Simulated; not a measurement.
**Mg (Im-3m): the volume at zero pressure**

Where does the pressure of Mg (Im-3m) vanish?

This is Mg in the bcc structure; at room conditions it is hcp.


## Step 1: The system as given

It takes space group Im-3m (No. 229, cubic). Conventional cell: a = 3.546 Å, b = 3.546 Å, c = 3.546 Å, α = 90.00°, β = 90.00°, γ = 90.00°. Mg (site symmetry m-3m) has 8 Mg at 3.07 Å as nearest neighbours.

Coordinates:

```
CELL_PARAMETERS angstrom
-1.77276 1.77276 1.77276
1.77276 -1.77276 1.77276
1.77276 1.77276 -1.77276
ATOMIC_POSITIONS crystal
Mg 0.00000 0.00000 0.00000
```

## Step 2: First run, at the start cell

input.yaml

```yaml
crystal:
  lattice:
    - [-1.7727644967, 1.7727644967, 1.7727644967]
    - [1.7727644967, -1.7727644967, 1.7727644967]
    - [1.7727644967, 1.7727644967, -1.7727644967]
  atoms:
    - { symbol: Mg, position: [0.0, 0.0, 0.0] }
basis:
  ecutwfc: 420
  ecutrho_ratio: 4
kpoints:
  mp_grid: { grid: [8, 8, 8] }
hamiltonian:
  xc: pbe
scf:
  occupations: { method: gaussian, width: 0.05 }
output:
  forces: true
  stress: true
  eigenvalues: true
```

Run with:

```bash
$ dft run input.yaml --threads 1 --pin off --max-ram 2560MiB --backend cpu --events-out ev --progress --plain --runs-dir out
```

Log:

```text
Warning: RAYON_NUM_THREADS=1 ignored (pool sized by the plan → 1); use --threads N
Engine: dft, x86_64-unknown-linux-gnu
Pseudopotentials: kind: paw
Pseudopotential: Mg, paw, valence charge 10, recommended cutoff 420 eV (normal), Mg.paw
Functional definition: PBE
  parameter kappa = 0.804
  parameter beta = 0.06672455060314922
  exchange = pbe_x(kappa = kappa, mu = beta*pi^2/3)
  correlation = pbe_c(beta = beta)
Crystal: 1 atoms, lattice volume = 22.285 Å³
Basis set: ecut = 420 eV, 429 PW (Γ), exchange–correlation on 48×48×48 points (8 copies of the dense FFT grid, shifted against one another)
Bands: 9, of which v1, the nominal top of the filled ones, is band 5 counted from 1 (4 counted from 0)
Symmetry: 48 space group operations
Space group: Im-3m (ITA 229), of the structure as read, at distance tolerance 2.8e-5 Å
k-points: 29 of 512
Non-local potential: Mg, projectors of the file, l = 0: 3, l = 1: 2, l = 2: 1
PAW form: soft (Blöchl's): semilocal exchange-correlation on the pseudo side does not see the compensation charge
PAW one-centre angular grid: Mg, 110 points (default); XC on 64 Gauss nodes
Initial density: superposition of atomic densities (neutral atoms: chi_scale 0, normalization atom), corrected by the library's trained network
Initial wavefunctions: pseudopotential atomic-orbital guess
Functional: x = pbe(κ = 0.804, μ = 0.2195149727645171), c = pbe(β = 0.06672455060314922)
SCF iter   1: F=—  HF=-1923.764677 eV  |F-HF|=—  |Δ(HF+E_count)|=         —  Δρ=3.06e-4  dr2=6.52e-6  ethr=1.77e-3  ⟨swp⟩=5.9  Hψ=1869  notcnv=0
preconditioner: auto → none  [insulator: Δε(μ)=0.277 eV  Ē_g=10.208 eV  σ=0.050 eV  W_gap=0.54  n_scr=0 (ndim 8)  ℏωp=11.1 eV  f_vac=0.000  D(μ)=0.85/eV (n_scr^D=12)  ε∞_Penn≈2.2]
SCF iter   2: F=—  HF=-1923.764762 eV  |F-HF|=—  |Δ(HF+E_count)|=   8.55e-5  Δρ=1.71e-4  dr2=2.46e-6  ethr=6.52e-8  ⟨swp⟩=2.8  Hψ=665  notcnv=0
SCF iter   3: F=—  HF=-1923.764767 eV  |F-HF|=—  |Δ(HF+E_count)|=   4.78e-6  Δρ=6.23e-5  dr2=3.33e-7  ethr=2.46e-8  ⟨swp⟩=2.0  Hψ=373  notcnv=0  defer=1
iter 4 did not close the SCF: its close was put off for the readings that it lacked (scf_convergence_deferred on its scf_iter line)
SCF iter   4: F=-1923.764768 eV  HF=-1923.764768 eV  |F-HF|=5.20e-8  |Δ(HF+E_count)|=   1.23e-6  Δρ=1.84e-5  dr2=2.40e-8  ethr=3.33e-9  ⟨swp⟩=2.8  Hψ=397  notcnv=0  defer=1
iter 5 did not close the SCF: its close was put off for the readings that it lacked (scf_convergence_deferred on its scf_iter line)
SCF iter   5: F=-1923.764768 eV  HF=-1923.764768 eV  |F-HF|=1.96e-9  |Δ(HF+E_count)|=   3.25e-8  Δρ=3.51e-6  dr2=7.49e-10  ethr=2.40e-10  ⟨swp⟩=2.0  Hψ=379  notcnv=0  defer=1
SCF iter   6: F=-1923.764768 eV  HF=-1923.764768 eV  |F-HF|=1.46e-10  |Δ(HF+E_count)|=   1.19e-9  Δρ=9.13e-7  dr2=5.44e-11  ethr=7.49e-12  ⟨swp⟩=2.0  Hψ=816  notcnv=0
SCF 1 converged in 6 iterations: F = -1923.764768 eV  dr2 = 5.44e-11
SCF converged after 6 iterations
Free energy (F): -1923.764768 eV
Harris-Foulkes:  -1923.764768 eV  (|F-HF|=1.46e-10)
Internal energy: -1923.763704 eV  (E = F + TS)
E sigma→0 (E₀):  -1923.764236 eV
Entropy (-TS):   -0.001065 eV (-1.065 meV/atom)
Fermi energy:    5.761261 eV
--- Per-component energies (eV) ---
  E_band       = -355.010721
  E_kinetic    = 75.012125
  E_local      = -1608.162112  (includes V_loc(G=0)·N_el)
  E_nonlocal   = 95.683696
  E_hartree    = 573.702294
  E_xc         = -28.520033
  E_vxc        = -36.795963  (∫ρ·V_xc dr)
  E_paw        = -292.469051  (= ΣΔE_a)
  E_vpaw       = -28.152739  (= ΣTr[D̂ρ^β])
  E_aug_tail   = -0.000003  (compensation charges beyond the density's cutoff)
  E_ewald      = -739.010618
  E_smearing   = -0.001065  (= −TS)
  E_closure    = -0.000000  (closes the sum)
  Σ components = -1923.764768   (vs F -1923.764768, Δ=0.00e0)
--- Forces (eV/Å), atoms counted from 1 ---
  atom   1  Mg     0.00000000     0.00000000     0.00000000
  max |Σ_I F_I| component: 3.49e-32 eV/Å
--- Stress (GPa, compression-positive) ---
        0.922205       0.000000      -0.000000
       -0.000000       0.922205      -0.000000
        0.000000       0.000000       0.922205
  P = ⅓ Tr σ = 0.9222 GPa (9.222 kbar)
--- Band table (eV; the first three rows and the last of 29) ---
  k-point 0: bands = ["-70.0960", "-36.8302", "-36.8302", "-36.8302", "-1.1583", "19.1137", "19.1137", "19.1137", "21.1619"]
  k-point 1: bands = ["-70.0954", "-36.8356", "-36.8321", "-36.8302", "-0.7823", "15.9007", "17.7250", "17.9273", "19.2172"]
  k-point 2: bands = ["-70.0941", "-36.8487", "-36.8368", "-36.8301", "0.3354", "11.6351", "16.0556", "16.5864", "17.6000"]
  k-point 28: bands = ["-70.0893", "-36.8578", "-36.8578", "-36.8578", "9.8581", "9.8581", "9.8581", "9.9230", "9.9230"]
```

Run time: 0.69 s. Hardware: 1 thread of Intel Xeon Platinum 8375C at 2.90GHz (Ice Lake), shared host; peak memory 0.28 GiB.

Read off: volume 22.285 Å³/atom, pressure 0.92 GPa, metallic.

## Step 3: Volume adjusted, run 2

Edit input.yaml of step 2 so:

```diff
@@ -2,5 +2,5 @@
   lattice:
-    - [-1.7727644967, 1.7727644967, 1.7727644967]
-    - [1.7727644967, -1.7727644967, 1.7727644967]
-    - [1.7727644967, 1.7727644967, -1.7727644967]
+    - [-1.7763900809, 1.7763900809, 1.7763900809]
+    - [1.7763900809, -1.7763900809, 1.7763900809]
+    - [1.7763900809, 1.7763900809, -1.7763900809]
   atoms:
```

Run with:

```bash
$ dft run input.yaml --threads 1 --pin off --max-ram 2560MiB --backend cpu --events-out ev --progress --plain --runs-dir out
```

Log:

```text
Warning: RAYON_NUM_THREADS=1 ignored (pool sized by the plan → 1); use --threads N
Engine: dft, x86_64-unknown-linux-gnu
Pseudopotentials: kind: paw
Pseudopotential: Mg, paw, valence charge 10, recommended cutoff 420 eV (normal), Mg.paw
Functional definition: PBE
  parameter kappa = 0.804
  parameter beta = 0.06672455060314922
  exchange = pbe_x(kappa = kappa, mu = beta*pi^2/3)
  correlation = pbe_c(beta = beta)
Crystal: 1 atoms, lattice volume = 22.422 Å³
Basis set: ecut = 420 eV, 429 PW (Γ), exchange–correlation on 48×48×48 points (8 copies of the dense FFT grid, shifted against one another)
Bands: 9, of which v1, the nominal top of the filled ones, is band 5 counted from 1 (4 counted from 0)
Symmetry: 48 space group operations
Space group: Im-3m (ITA 229), of the structure as read, at distance tolerance 2.8e-5 Å
k-points: 29 of 512
Non-local potential: Mg, projectors of the file, l = 0: 3, l = 1: 2, l = 2: 1
PAW form: soft (Blöchl's): semilocal exchange-correlation on the pseudo side does not see the compensation charge
PAW one-centre angular grid: Mg, 110 points (default); XC on 64 Gauss nodes
Initial density: superposition of atomic densities (neutral atoms: chi_scale 0, normalization atom), corrected by the library's trained network
Initial wavefunctions: pseudopotential atomic-orbital guess
Functional: x = pbe(κ = 0.804, μ = 0.2195149727645171), c = pbe(β = 0.06672455060314922)
SCF iter   1: F=—  HF=-1923.765366 eV  |F-HF|=—  |Δ(HF+E_count)|=         —  Δρ=3.09e-4  dr2=6.12e-6  ethr=1.77e-3  ⟨swp⟩=5.9  Hψ=1866  notcnv=0
preconditioner: auto → none  [insulator: Δε(μ)=0.269 eV  Ē_g=10.169 eV  σ=0.050 eV  W_gap=0.52  n_scr=0 (ndim 8)  ℏωp=11.1 eV  f_vac=0.000  D(μ)=0.81/eV (n_scr^D=12)  ε∞_Penn≈2.2]
SCF iter   2: F=—  HF=-1923.765451 eV  |F-HF|=—  |Δ(HF+E_count)|=   8.49e-5  Δρ=1.76e-4  dr2=2.46e-6  ethr=6.12e-8  ⟨swp⟩=2.8  Hψ=667  notcnv=0
SCF iter   3: F=—  HF=-1923.765455 eV  |F-HF|=—  |Δ(HF+E_count)|=   4.35e-6  Δρ=6.76e-5  dr2=3.71e-7  ethr=2.46e-8  ⟨swp⟩=2.0  Hψ=371  notcnv=0  defer=1
iter 4 did not close the SCF: its close was put off for the readings that it lacked (scf_convergence_deferred on its scf_iter line)
SCF iter   4: F=-1923.765456 eV  HF=-1923.765457 eV  |F-HF|=7.14e-8  |Δ(HF+E_count)|=   1.47e-6  Δρ=2.15e-5  dr2=3.42e-8  ethr=3.71e-9  ⟨swp⟩=2.0  Hψ=374  notcnv=0  defer=1
iter 5 did not close the SCF: its close was put off for the readings that it lacked (scf_convergence_deferred on its scf_iter line)
SCF iter   5: F=-1923.765456 eV  HF=-1923.765456 eV  |F-HF|=1.80e-9  |Δ(HF+E_count)|=   4.46e-8  Δρ=3.34e-6  dr2=7.23e-10  ethr=3.42e-10  ⟨swp⟩=2.0  Hψ=380  notcnv=0  defer=1
SCF iter   6: F=-1923.765456 eV  HF=-1923.765456 eV  |F-HF|=1.23e-10  |Δ(HF+E_count)|=   1.13e-9  Δρ=8.32e-7  dr2=4.84e-11  ethr=7.23e-12  ⟨swp⟩=2.1  Hψ=817  notcnv=0
SCF 1 converged in 6 iterations: F = -1923.765456 eV  dr2 = 4.84e-11
SCF converged after 6 iterations
Free energy (F): -1923.765456 eV
Harris-Foulkes:  -1923.765456 eV  (|F-HF|=1.23e-10)
Internal energy: -1923.764443 eV  (E = F + TS)
E sigma→0 (E₀):  -1923.764950 eV
Entropy (-TS):   -0.001014 eV (-1.014 meV/atom)
Fermi energy:    5.711933 eV
--- Per-component energies (eV) ---
  E_band       = -355.574108
  E_kinetic    = 74.970634
  E_local      = -1610.597186  (includes V_loc(G=0)·N_el)
  E_nonlocal   = 95.685289
  E_hartree    = 574.660123
  E_xc         = -28.494572
  E_vxc        = -36.761956  (∫ρ·V_xc dr)
  E_paw        = -292.486418  (= ΣΔE_a)
  E_vpaw       = -28.190828  (= ΣTr[D̂ρ^β])
  E_aug_tail   = -0.000003  (compensation charges beyond the density's cutoff)
  E_ewald      = -737.502309
  E_smearing   = -0.001014  (= −TS)
  E_closure    = 0.000000  (closes the sum)
  Σ components = -1923.765456   (vs F -1923.765456, Δ=0.00e0)
--- Forces (eV/Å), atoms counted from 1 ---
  atom   1  Mg     0.00000000     0.00000000    -0.00000000
  max |Σ_I F_I| component: 4.83e-32 eV/Å
--- Stress (GPa, compression-positive) ---
        0.688598      -0.000000      -0.000000
        0.000000       0.688598      -0.000000
        0.000000       0.000000       0.688598
  P = ⅓ Tr σ = 0.6886 GPa (6.886 kbar)
--- Band table (eV; the first three rows and the last of 29) ---
  k-point 0: bands = ["-70.1560", "-36.8908", "-36.8908", "-36.8908", "-1.1832", "19.0201", "19.0201", "19.0201", "21.0619"]
  k-point 1: bands = ["-70.1555", "-36.8961", "-36.8927", "-36.8907", "-0.8087", "15.8140", "17.6379", "17.8266", "19.1149"]
  k-point 2: bands = ["-70.1542", "-36.9088", "-36.8972", "-36.8906", "0.3045", "11.5628", "15.9755", "16.4852", "17.5033"]
  k-point 28: bands = ["-70.1496", "-36.9177", "-36.9177", "-36.9177", "9.7879", "9.7879", "9.7879", "9.8696", "9.8696"]
```

Run time: 0.91 s. Hardware: 1 thread of Intel Xeon Platinum 8375C at 2.90GHz (Ice Lake), shared host; peak memory 0.3 GiB.

This gives: volume 22.422 Å³/atom, pressure 0.69 GPa, a metal on this mesh.

## Step 4: A new volume, run 3

Edit input.yaml of step 3 so:

```diff
@@ -2,5 +2,5 @@
   lattice:
-    - [-1.7763900809, 1.7763900809, 1.7763900809]
-    - [1.7763900809, -1.7763900809, 1.7763900809]
-    - [1.7763900809, 1.7763900809, -1.7763900809]
+    - [-1.7877463788, 1.7877463788, 1.7877463788]
+    - [1.7877463788, -1.7877463788, 1.7877463788]
+    - [1.7877463788, 1.7877463788, -1.7877463788]
   atoms:
```

Run with:

```bash
$ dft run input.yaml --threads 1 --pin off --max-ram 2560MiB --backend cpu --events-out ev --progress --plain --runs-dir out
```

Log:

```text
Warning: RAYON_NUM_THREADS=1 ignored (pool sized by the plan → 1); use --threads N
Engine: dft, x86_64-unknown-linux-gnu
Pseudopotentials: kind: paw
Pseudopotential: Mg, paw, valence charge 10, recommended cutoff 420 eV (normal), Mg.paw
Functional definition: PBE
  parameter kappa = 0.804
  parameter beta = 0.06672455060314922
  exchange = pbe_x(kappa = kappa, mu = beta*pi^2/3)
  correlation = pbe_c(beta = beta)
Crystal: 1 atoms, lattice volume = 22.855 Å³
Basis set: ecut = 420 eV, 429 PW (Γ), exchange–correlation on 48×48×48 points (8 copies of the dense FFT grid, shifted against one another)
Bands: 9, of which v1, the nominal top of the filled ones, is band 5 counted from 1 (4 counted from 0)
Symmetry: 48 space group operations
Space group: Im-3m (ITA 229), of the structure as read, at distance tolerance 2.8e-5 Å
k-points: 29 of 512
Non-local potential: Mg, projectors of the file, l = 0: 3, l = 1: 2, l = 2: 1
PAW form: soft (Blöchl's): semilocal exchange-correlation on the pseudo side does not see the compensation charge
PAW one-centre angular grid: Mg, 110 points (default); XC on 64 Gauss nodes
Initial density: superposition of atomic densities (neutral atoms: chi_scale 0, normalization atom), corrected by the library's trained network
Initial wavefunctions: pseudopotential atomic-orbital guess
Functional: x = pbe(κ = 0.804, μ = 0.2195149727645171), c = pbe(β = 0.06672455060314922)
SCF iter   1: F=—  HF=-1923.766243 eV  |F-HF|=—  |Δ(HF+E_count)|=         —  Δρ=3.13e-4  dr2=5.61e-6  ethr=1.77e-3  ⟨swp⟩=5.9  Hψ=1871  notcnv=0
preconditioner: auto → none  [insulator: Δε(μ)=0.075 eV  Ē_g=10.062 eV  σ=0.050 eV  W_gap=0.51  n_scr=0 (ndim 8)  ℏωp=11.0 eV  f_vac=0.000  D(μ)=0.69/eV (n_scr^D=0)  ε∞_Penn≈2.2]
SCF iter   2: F=—  HF=-1923.766352 eV  |F-HF|=—  |Δ(HF+E_count)|=   1.09e-4  Δρ=1.81e-4  dr2=2.45e-6  ethr=5.61e-8  ⟨swp⟩=2.8  Hψ=667  notcnv=0
SCF iter   3: F=—  HF=-1923.766356 eV  |F-HF|=—  |Δ(HF+E_count)|=   4.19e-6  Δρ=8.23e-5  dr2=5.22e-7  ethr=2.45e-8  ⟨swp⟩=2.0  Hψ=371  notcnv=0  defer=1
iter 4 did not close the SCF: its close was put off for the readings that it lacked (scf_convergence_deferred on its scf_iter line)
SCF iter   4: F=-1923.766358 eV  HF=-1923.766358 eV  |F-HF|=7.24e-8  |Δ(HF+E_count)|=   2.06e-6  Δρ=2.11e-5  dr2=3.35e-8  ethr=5.22e-9  ⟨swp⟩=2.0  Hψ=374  notcnv=0  defer=1
iter 5 did not close the SCF: its close was put off for the readings that it lacked (scf_convergence_deferred on its scf_iter line)
SCF iter   5: F=-1923.766358 eV  HF=-1923.766358 eV  |F-HF|=2.31e-9  |Δ(HF+E_count)|=   4.49e-8  Δρ=3.72e-6  dr2=9.94e-10  ethr=3.35e-10  ⟨swp⟩=2.0  Hψ=380  notcnv=0  defer=1
SCF iter   6: F=-1923.766358 eV  HF=-1923.766358 eV  |F-HF|=1.43e-10  |Δ(HF+E_count)|=   1.42e-9  Δρ=8.91e-7  dr2=6.39e-11  ethr=9.94e-12  ⟨swp⟩=2.0  Hψ=816  notcnv=0
SCF 1 converged in 6 iterations: F = -1923.766358 eV  dr2 = 6.39e-11
SCF converged after 6 iterations
Free energy (F): -1923.766358 eV
Harris-Foulkes:  -1923.766358 eV  (|F-HF|=1.43e-10)
Internal energy: -1923.765497 eV  (E = F + TS)
E sigma→0 (E₀):  -1923.765928 eV
Entropy (-TS):   -0.000861 eV (-0.861 meV/atom)
Fermi energy:    5.561519 eV
--- Per-component energies (eV) ---
  E_band       = -357.318454
  E_kinetic    = 74.842619
  E_local      = -1618.163187  (includes V_loc(G=0)·N_el)
  E_nonlocal   = 95.689020
  E_hartree    = 577.637986
  E_xc         = -28.415588
  E_vxc        = -36.656472  (∫ρ·V_xc dr)
  E_paw        = -292.538870  (= ΣΔE_a)
  E_vpaw       = -28.306048  (= ΣTr[D̂ρ^β])
  E_aug_tail   = -0.000003  (compensation charges beyond the density's cutoff)
  E_ewald      = -732.817475
  E_smearing   = -0.000861  (= −TS)
  E_closure    = 0.000000  (closes the sum)
  Σ components = -1923.766358   (vs F -1923.766358, Δ=0.00e0)
--- Forces (eV/Å), atoms counted from 1 ---
  atom   1  Mg     0.00000000    -0.00000000    -0.00000000
  max |Σ_I F_I| component: 6.68e-33 eV/Å
--- Stress (GPa, compression-positive) ---
       -0.012534       0.000000      -0.000000
        0.000000      -0.012534      -0.000000
       -0.000000       0.000000      -0.012534
  P = ⅓ Tr σ = -0.0125 GPa (-0.125 kbar)
--- Band table (eV; the first three rows and the last of 29) ---
  k-point 0: bands = ["-70.3422", "-37.0784", "-37.0784", "-37.0784", "-1.2595", "18.7306", "18.7306", "18.7306", "20.7528"]
  k-point 1: bands = ["-70.3417", "-37.0833", "-37.0801", "-37.0784", "-0.8898", "15.5455", "17.3684", "17.5146", "18.7979"]
  k-point 2: bands = ["-70.3405", "-37.0951", "-37.0843", "-37.0783", "0.2095", "11.3396", "15.7282", "16.1726", "17.2041"]
  k-point 28: bands = ["-70.3363", "-37.1035", "-37.1035", "-37.1035", "9.5712", "9.5712", "9.5712", "9.7047", "9.7047"]
```

Run time: 0.88 s. Hardware: 1 thread of Intel Xeon Platinum 8375C at 2.90GHz (Ice Lake), shared host; peak memory 0.3 GiB.

Read off: volume 22.855 Å³/atom, pressure -0.01 GPa, no gap.

## Step 5: Another level, run 4

Edit input.yaml of step 4 so:

```diff
@@ -8,8 +8,8 @@
 basis:
-  ecutwfc: 420
+  ecutwfc: 500
   ecutrho_ratio: 4
 kpoints:
-  mp_grid: { grid: [8, 8, 8] }
+  mp_grid: { grid: [18, 18, 18] }
 hamiltonian:
-  xc: pbe
+  xc: r2scan
 scf:
```

Run with:

```bash
$ dft run input.yaml --threads 1 --pin off --max-ram 2560MiB --backend cpu --events-out ev --progress --plain --runs-dir out
```

Log:

```text
Warning: RAYON_NUM_THREADS=1 ignored (pool sized by the plan → 1); use --threads N
Engine: dft, x86_64-unknown-linux-gnu
Pseudopotentials: kind: paw
Pseudopotential: Mg, paw, valence charge 10, recommended cutoff 500 eV (meta_gga), Mg.paw
Functional definition: r2SCAN
  parameter k0 = 0.174
  parameter k1 = 0.065
  parameter a1 = 4.9479
  exchange = r2scan_x(k0 = k0, k1 = k1, a1 = a1)
  correlation = r2scan_c
Crystal: 1 atoms, lattice volume = 22.855 Å³
Basis set: ecut = 500 eV, 603 PW (Γ), exchange–correlation on 96×96×96 points (64 copies of the dense FFT grid, shifted against one another)
Bands: 9, of which v1, the nominal top of the filled ones, is band 5 counted from 1 (4 counted from 0)
Symmetry: 48 space group operations
Space group: Im-3m (ITA 229), of the structure as read, at distance tolerance 2.8e-5 Å
k-points: 195 of 5832
Non-local potential: Mg, projectors of the file, l = 0: 3, l = 1: 2, l = 2: 1
PAW form: soft (Blöchl's): semilocal exchange-correlation on the pseudo side does not see the compensation charge
PAW frozen core: Mg, regenerated for the run's functional (the file was generated under x = pbe(κ = 0.804, μ = 0.2195149727645171), c = pbe(β = 0.06672455060314922))
PAW one-centre angular grid: Mg, 302 points (default); XC on 224 Gauss nodes
Initial density: superposition of atomic densities (neutral atoms: chi_scale 0, normalization atom), corrected by the library's trained network
Initial wavefunctions: pseudopotential atomic-orbital guess
Functional: x = r2scan, c = r2scan; τ floored in thin density (d = 2e-4 eV/Å³)
SCF iter   1: F=—  HF=-1926.374049 eV  |F-HF|=—  |Δ(HF+E_count)|=         —  Δρ=7.46e-3  dr2=3.99e-3  dr2_τ=2.94e-4  ethr=1.77e-3  ⟨swp⟩=6.0  Hψ=12954  notcnv=0
preconditioner: auto → none  [metal: Δε(μ)=0.010 eV  Ē_g=10.781 eV  σ=0.050 eV  W_gap=0.12  n_scr=0 (ndim 8)  ℏωp=11.0 eV  f_vac=0.000  D(μ)=0.60/eV (n_scr^D=0)]
SCF iter   2: F=—  HF=-1926.378045 eV  |F-HF|=—  |Δ(HF+E_count)|=   4.00e-3  Δρ=2.34e-3  dr2=5.85e-4  dr2_τ=2.25e-5  ethr=3.99e-5  ⟨swp⟩=2.0  Hψ=5056  notcnv=0  defer=14
SCF iter   3: F=—  HF=-1926.378320 eV  |F-HF|=—  |Δ(HF+E_count)|=   2.75e-4  Δρ=4.60e-4  dr2=3.93e-5  dr2_τ=8.74e-7  ethr=5.85e-6  ⟨swp⟩=2.0  Hψ=3362  notcnv=0  defer=14
SCF iter   4: F=—  HF=-1926.378338 eV  |F-HF|=—  |Δ(HF+E_count)|=   1.74e-5  Δρ=2.31e-5  dr2=7.88e-8  dr2_τ=7.82e-9  ethr=3.93e-7  ⟨swp⟩=1.8  Hψ=2507  notcnv=0  defer=14
iter 5 did not close the SCF: its close was put off for the readings that it lacked (scf_convergence_deferred on its scf_iter line)
SCF iter   5: F=-1926.378338 eV  HF=-1926.378338 eV  |F-HF|=1.82e-9  |Δ(HF+E_count)|=   8.34e-8  Δρ=3.49e-6  dr2=1.92e-9  dr2_τ=1.05e-10  ethr=7.88e-10  ⟨swp⟩=2.0  Hψ=2563  notcnv=0  defer=14
SCF iter   6: F=-1926.378338 eV  HF=-1926.378338 eV  |F-HF|=6.37e-12  |Δ(HF+E_count)|=   2.50e-9  Δρ=1.61e-7  dr2=3.10e-12  dr2_τ=3.31e-13  ethr=1.92e-11  ⟨swp⟩=2.0  Hψ=5451  notcnv=0
SCF 1 converged in 6 iterations: F = -1926.378338 eV  dr2 = 3.10e-12
SCF converged after 6 iterations
Free energy (F): -1926.378338 eV
Harris-Foulkes:  -1926.378338 eV  (|F-HF|=6.37e-12)
Internal energy: -1926.377536 eV  (E = F + TS)
E sigma→0 (E₀):  -1926.377937 eV
Entropy (-TS):   -0.000802 eV (-0.802 meV/atom)
Fermi energy:    5.732908 eV
--- Per-component energies (eV) ---
  E_band       = -371.571393
  E_kinetic    = 74.285947
  E_local      = -1619.563493  (includes V_loc(G=0)·N_el)
  E_nonlocal   = 95.900529
  E_hartree    = 578.528892
  E_xc         = -26.366512
  E_vxc        = -38.276653  (∫ρ·V_xc dr)
  E_paw        = -296.319214  (= ΣΔE_a)
  E_vpaw       = -43.472599  (= ΣTr[D̂ρ^β])
  E_aug_tail   = -0.000001  (compensation charges beyond the density's cutoff)
  E_vtau       = 2.497115  (kinetic-family band-sum trace: ∫τ·v_τ [+ j·A + Jᵃ·Aᵃ] dr)
  E_ewald      = -732.817475
  E_core_change = -0.026208  (= ΣΔE_core)
  E_smearing   = -0.000802  (= −TS)
  E_closure    = -0.000000  (closes the sum)
  Σ components = -1926.378338   (vs F -1926.378338, Δ=0.00e0)
--- Forces (eV/Å), atoms counted from 1 ---
  atom   1  Mg     0.00000000     0.00000000     0.00000000
  max |Σ_I F_I| component: 7.19e-33 eV/Å
--- Stress (GPa, compression-positive) ---
       -0.534011       0.000000      -0.000000
        0.000000      -0.534011       0.000000
       -0.000000       0.000000      -0.534011
  P = ⅓ Tr σ = -0.5340 GPa (-5.340 kbar)
--- Band table (eV; the first three rows and the last of 195) ---
  k-point 0: bands = ["-73.3208", "-38.3999", "-38.3999", "-38.3999", "-1.7009", "19.6001", "19.6001", "19.6001", "21.7663"]
  k-point 1: bands = ["-73.3207", "-38.4009", "-38.4002", "-38.3999", "-1.6229", "18.6782", "19.1806", "19.2541", "20.9544"]
  k-point 2: bands = ["-73.3204", "-38.4040", "-38.4013", "-38.3998", "-1.3895", "16.7491", "18.3461", "18.5804", "19.9733"]
  k-point 194: bands = ["-73.3148", "-38.4263", "-38.4263", "-38.4263", "9.8599", "9.8599", "9.8684", "9.8684", "9.8684"]
```

It took 5.2 s on 1 thread of Intel Xeon Platinum 8375C at 2.90GHz (Ice Lake), shared host; peak memory 0.42 GiB.

In short: volume 22.855 Å³/atom, pressure -0.53 GPa, metallic.

(Part 1 of 2 ends here.)
